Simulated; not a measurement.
# ZnSe2: interstitial F, part 3 of 3

What does interstitial F do to the electrons of ZnSe2 (Pa-3 host)? The defect is relaxed in a supercell and its densities are compared with the perfect crystal's.

DFT PBE, scalar-relativistic, plane waves, PAW.

## Step 5: Energy-resolved densities of the defect cell

input.yaml reads:

```yaml
crystal:
  lattice:
    - [-6.374129, 6.374129, 6.374129]
    - [6.374129, -6.374129, 6.374129]
    - [6.374129, 6.374129, -6.374129]
  atoms:
    - { symbol: Zn, position: [0.7501459983, 0.2564630258, 0.007116722] }
    - { symbol: Zn, position: [0.2568528884, 0.7518021164, -0.0115887757] }
    - { symbol: Zn, position: [0.2476459373, 0.2447592132, 0.4964564834] }
    - { symbol: Zn, position: [0.7491540592, 0.7431628403, 0.4998126853] }
    - { symbol: Zn, position: [0.7568235338, -0.0005081985, 0.2525725775] }
    - { symbol: Zn, position: [0.2460415538, 0.5010509468, 0.2446737592] }
    - { symbol: Zn, position: [0.2643061525, 0.0146831259, 0.7691888342] }
    - { symbol: Zn, position: [0.7532580236, 0.4947404137, 0.7507531796] }
    - { symbol: Zn, position: [0.5035782201, 0.2508788435, 0.259378957] }
    - { symbol: Zn, position: [0.0019773778, 0.7635444114, 0.251634036] }
    - { symbol: Zn, position: [-0.0060231554, 0.2435342364, 0.7459561985] }
    - { symbol: Zn, position: [0.5073887051, 0.7489966364, 0.7491820887] }
    - { symbol: Zn, position: [0.0003356334, -0.0017871959, 0.0052693468] }
    - { symbol: Zn, position: [0.4833384234, 0.4961834528, -0.0040475598] }
    - { symbol: Zn, position: [0.5023848096, -0.0046846142, 0.5036657868] }
    - { symbol: Zn, position: [0.0080665278, 0.5078446236, 0.502579432] }
    - { symbol: Se, position: [0.131487695, 0.238839881, -0.0044790106] }
    - { symbol: Se, position: [0.6426331635, 0.7484708452, 0.0004546815] }
    - { symbol: Se, position: [0.6443501788, 0.2482170514, 0.5042475978] }
    - { symbol: Se, position: [0.1633979497, 0.772969933, 0.544253321] }
    - { symbol: Se, position: [0.2523961051, -0.0005296769, 0.1433666956] }
    - { symbol: Se, position: [0.7083287685, 0.4797833059, 0.1201598268] }
    - { symbol: Se, position: [0.7490842057, -0.0042496571, 0.6416112504] }
    - { symbol: Se, position: [0.2573068624, 0.4947751321, 0.6373573058] }
    - { symbol: Se, position: [0.0015896097, 0.1447495193, 0.2514544798] }
    - { symbol: Se, position: [0.4992233186, 0.6417403804, 0.2551184661] }
    - { symbol: Se, position: [0.5078196193, 0.1439481766, 0.7537173448] }
    - { symbol: Se, position: [-0.0023000112, 0.637916304, 0.7451961669] }
    - { symbol: Se, position: [0.6155941636, 0.108648023, 0.1214052106] }
    - { symbol: Se, position: [0.1327923852, 0.6113470797, 0.089511835] }
    - { symbol: Se, position: [0.1096358641, 0.107533189, 0.6102714057] }
    - { symbol: Se, position: [0.6115606361, 0.605513737, 0.6087156174] }
    - { symbol: Se, position: [0.3545689963, 0.2477981951, 0.0038399904] }
    - { symbol: Se, position: [0.8614483814, 0.7474414527, 0.0030597839] }
    - { symbol: Se, position: [0.8626613527, 0.2513963725, 0.5018085931] }
    - { symbol: Se, position: [0.3600434329, 0.7522928263, 0.5086950163] }
    - { symbol: Se, position: [0.2501334599, -0.0038759122, 0.3598123986] }
    - { symbol: Se, position: [0.7438748215, 0.4948393918, 0.3523943438] }
    - { symbol: Se, position: [0.7514030347, 0.0011059728, 0.862241594] }
    - { symbol: Se, position: [0.2492291889, 0.4956011599, 0.8521874016] }
    - { symbol: Se, position: [0.0015443916, 0.3647849336, 0.2515108554] }
    - { symbol: Se, position: [0.5049621714, 0.8613468727, 0.255889441] }
    - { symbol: Se, position: [0.5028237148, 0.357800591, 0.747997357] }
    - { symbol: Se, position: [-0.0031854998, 0.8567111117, 0.7501377047] }
    - { symbol: Se, position: [0.3908622892, 0.3902553654, 0.3904866354] }
    - { symbol: Se, position: [0.8932595292, 0.8875825504, 0.3915347446] }
    - { symbol: Se, position: [0.9005125107, 0.3939940604, 0.8931008697] }
    - { symbol: Se, position: [0.4007663038, 0.8947096804, 0.8979924284] }
    - { symbol: F, position: [0.0013117633, 0.5871349823, 0.2511179] }
magnetization:
  spin_polarized: true
basis:
  ecutwfc: 420
  fft_grid_basis: typed
kpoints:
  mp_grid: { grid: [1, 1, 1] }
hamiltonian:
  xc: pbe
  pseudopotentials: { kind: paw }
scf:
  occupations: { method: gaussian, width: 0.05 }
  n_extra_bands: 18
output:
  forces: true
  stress: false
  eigenvalues: true
  bader: false
  write_density: false
  volumetric_format: npy
  populations: true
  band_densities:
    - { e_range: [-0.25, 0.25] }
    - { e_range: [-1.2, 0.0] }
    - { e_range: [0.0, 1.2] }
    - { e_range: [-0.05, 0.01] }
    - { e_range: [-0.68, -0.5] }
    - { e_range: [0.99, 1.59] }
    - { e_range: [-1.85, -0.9] }
  dos:
    e_range: [-30, 8]
    de: 0.02
    method: { smearing: { sigma: 0.03, scheme: gaussian } }
    projected: { site_lists: { F: [F], Se: [Se], Zn: [Zn] } }
checkpoint:
  read: start.run
  write: ck
  compress: false
  write_wavefunctions: false
  write_every: 100000
```

On the command line:

```
$ dft run input.yaml --threads 8 --pin off --max-ram 16384MiB --backend cpu --events-out ev --progress --plain --runs-dir out
```

The log of the run (excerpt; [...] marks lines left out):

```text
Warning: checkpoint.read: spin seed differs: saved eff9dc25dbfc…, current 4e2197ed297b…; the loaded state replaces the seed-built initial guess (but the starting_ns of a DFT+U solve that opens without the state's occupation matrices), so the run may converge into the producing seed's [...]
Warning: RAYON_NUM_THREADS=8 ignored (pool sized by the plan → 8); use --threads N
scf.n_extra_bands = 18 over 356 filled bands (N_el = 711.0): the run solves 374 bands
[...]
Pseudopotentials: kind: paw
Pseudopotential: Zn, paw, valence charge 12, recommended cutoff 420 eV (normal), Zn.paw
[...]
  window                                       electrons  max residual (eV)  cut levels
  e_range: [-0.25, 0.25]             2.000000 + 2.000000             1.8e-6           0
  e_range: [-1.2, 0]                 8.000000 + 8.000000             2.6e-6           0
  e_range: [0, 1.2]                  6.000000 + 6.000000             2.5e-6           0
  e_range: [-0.05, 0.01]             2.000000 + 2.000000             1.8e-6           0
  e_range: [-0.68, -0.5]             3.000000 + 3.000000             2.6e-6           0
  e_range: [0.99, 1.59]            14.000000 + 14.000000             2.9e-6           0
  e_range: [-1.85, -0.9]           24.000000 + 24.000000             2.2e-6           0
```

It took 27 s on 8 threads of Arm Neoverse V2, shared host; peak memory 3.6 GiB.

A state near the Fermi level.

- The state is spread through the supercell, as for a shallow or band-like state: about 15 % lies on the atoms within 3.2 Å of the site, which are 15 % of all atoms.
- Its character is Se 4p (95 %).
- The window holds 4 spin-orbitals, partly filled.
- The perfect supercell's gap is 1.1 eV at this level.

## Step 6: The defect with charge -1

Edit input.yaml of step 5 so:

```diff
@@ -11,3 +11,3 @@
     - { symbol: Zn, position: [0.7568235338, -0.0005081985, 0.2525725775] }
-    - { symbol: Zn, position: [0.2460415538, 0.5010509468, 0.2446737592] }
+    - { symbol: Zn, position: [0.2460415538, 0.5010509468, 0.2446737592], spin: 0.2 }
     - { symbol: Zn, position: [0.2643061525, 0.0146831259, 0.7691888342] }
@@ -15,3 +15,3 @@
     - { symbol: Zn, position: [0.5035782201, 0.2508788435, 0.259378957] }
-    - { symbol: Zn, position: [0.0019773778, 0.7635444114, 0.251634036] }
+    - { symbol: Zn, position: [0.0019773778, 0.7635444114, 0.251634036], spin: 0.2 }
     - { symbol: Zn, position: [-0.0060231554, 0.2435342364, 0.7459561985] }
@@ -21,3 +21,3 @@
     - { symbol: Zn, position: [0.5023848096, -0.0046846142, 0.5036657868] }
-    - { symbol: Zn, position: [0.0080665278, 0.5078446236, 0.502579432] }
+    - { symbol: Zn, position: [0.0080665278, 0.5078446236, 0.502579432], spin: 0.2 }
     - { symbol: Se, position: [0.131487695, 0.238839881, -0.0044790106] }
@@ -25,3 +25,3 @@
     - { symbol: Se, position: [0.6443501788, 0.2482170514, 0.5042475978] }
-    - { symbol: Se, position: [0.1633979497, 0.772969933, 0.544253321] }
+    - { symbol: Se, position: [0.1633979497, 0.772969933, 0.544253321], spin: 0.2 }
     - { symbol: Se, position: [0.2523961051, -0.0005296769, 0.1433666956] }
@@ -41,3 +41,3 @@
     - { symbol: Se, position: [0.8626613527, 0.2513963725, 0.5018085931] }
-    - { symbol: Se, position: [0.3600434329, 0.7522928263, 0.5086950163] }
+    - { symbol: Se, position: [0.3600434329, 0.7522928263, 0.5086950163], spin: 0.2 }
     - { symbol: Se, position: [0.2501334599, -0.0038759122, 0.3598123986] }
@@ -46,3 +46,3 @@
     - { symbol: Se, position: [0.2492291889, 0.4956011599, 0.8521874016] }
-    - { symbol: Se, position: [0.0015443916, 0.3647849336, 0.2515108554] }
+    - { symbol: Se, position: [0.0015443916, 0.3647849336, 0.2515108554], spin: 0.2 }
     - { symbol: Se, position: [0.5049621714, 0.8613468727, 0.255889441] }
@@ -54,5 +54,6 @@
     - { symbol: Se, position: [0.4007663038, 0.8947096804, 0.8979924284] }
-    - { symbol: F, position: [0.0013117633, 0.5871349823, 0.2511179] }
+    - { symbol: F, position: [0.0013117633, 0.5871349823, 0.2511179], spin: 0.2 }
 magnetization:
   spin_polarized: true
+total_charge: -1
 basis:
@@ -67,3 +68,2 @@
   occupations: { method: gaussian, width: 0.05 }
-  n_extra_bands: 18
 output:
@@ -72,24 +72,5 @@
   eigenvalues: true
-  bader: false
-  write_density: false
+  bader: true
+  write_density: true
   volumetric_format: npy
   populations: true
-  band_densities:
-    - { e_range: [-0.25, 0.25] }
-    - { e_range: [-1.2, 0.0] }
-    - { e_range: [0.0, 1.2] }
-    - { e_range: [-0.05, 0.01] }
-    - { e_range: [-0.68, -0.5] }
-    - { e_range: [0.99, 1.59] }
-    - { e_range: [-1.85, -0.9] }
-  dos:
-    e_range: [-30, 8]
-    de: 0.02
-    method: { smearing: { sigma: 0.03, scheme: gaussian } }
-    projected: { site_lists: { F: [F], Se: [Se], Zn: [Zn] } }
-checkpoint:
-  read: start.run
-  write: ck
-  compress: false
-  write_wavefunctions: false
-  write_every: 100000
```

On the command line:

```
$ dft run input.yaml --threads 8 --pin off --max-ram 16384MiB --backend cpu --events-out ev --progress --plain --runs-dir out
```

The log of the run (excerpt; [...] marks lines left out):

```text
Warning: RAYON_NUM_THREADS=8 ignored (pool sized by the plan → 8); use --threads N
[...]
[... 5 set-up lines as earlier in the session ...]
[...]
Crystal: 49 atoms, lattice volume = 1035.911 Å³
[...]
WARN: the starting moments were not kept: the SCF closed with an absolute magnetisation of 4.8e-6 μB, where they sum to 1.4 μB in size (7 sites). That is at most 0.1 of that sum. Measured as dr2_m measures the in/out step, that magnetisation stands 1.3e-12 eV from none, at or under the [...]
    35     Se     -0.4112     0.0015     0.0000
    36     Se     -0.4011     0.0014     0.0000
    37     Se     -0.4115     0.0015     0.0000
    38     Se     -0.4070     0.0015     0.0000
    39     Se     -0.3944     0.0013     0.0000
    40     Se     -0.2677     0.0015     0.0000
    41     Se     -0.4083     0.0015     0.0000
    42     Se     -0.4085     0.0015     0.0000
    43     Se     -0.4083     0.0015     0.0000
    44     Se     -0.4071     0.0015     0.0000
    45     Se     -0.4010     0.0014     0.0000
    46     Se     -0.4113     0.0015     0.0000
    47     Se     -0.3945     0.0013     0.0000
    48      F     -0.7558     0.0026     0.0000
  estimated error of the sums over rays = 5.5e-4 e
```

Run time: 77 s. Hardware: 8 threads of Arm Neoverse V2, shared host; peak memory 2.6 GiB.

## Step 7: Results

What follows sums up all 3 parts.

| quantity | value |
| --- | --- |
| gap of the perfect supercell on its mesh | 1.10 eV |
| neutral defect | moment 0.01 μB, largest force 0.05 eV/Å |
| charge -1 | moment 0.00 μB, largest force 0.11 eV/Å |

What this shows: The state is spread through the supercell, as for a shallow or band-like state: about 15 % lies on the atoms within 3.2 Å of the site, which are 15 % of all atoms. Its character is Se 4p (95 %). In a cell this small the defect feels its images, so levels broaden into bands. A semilocal functional narrows the host's gap and tends to spread defect states.
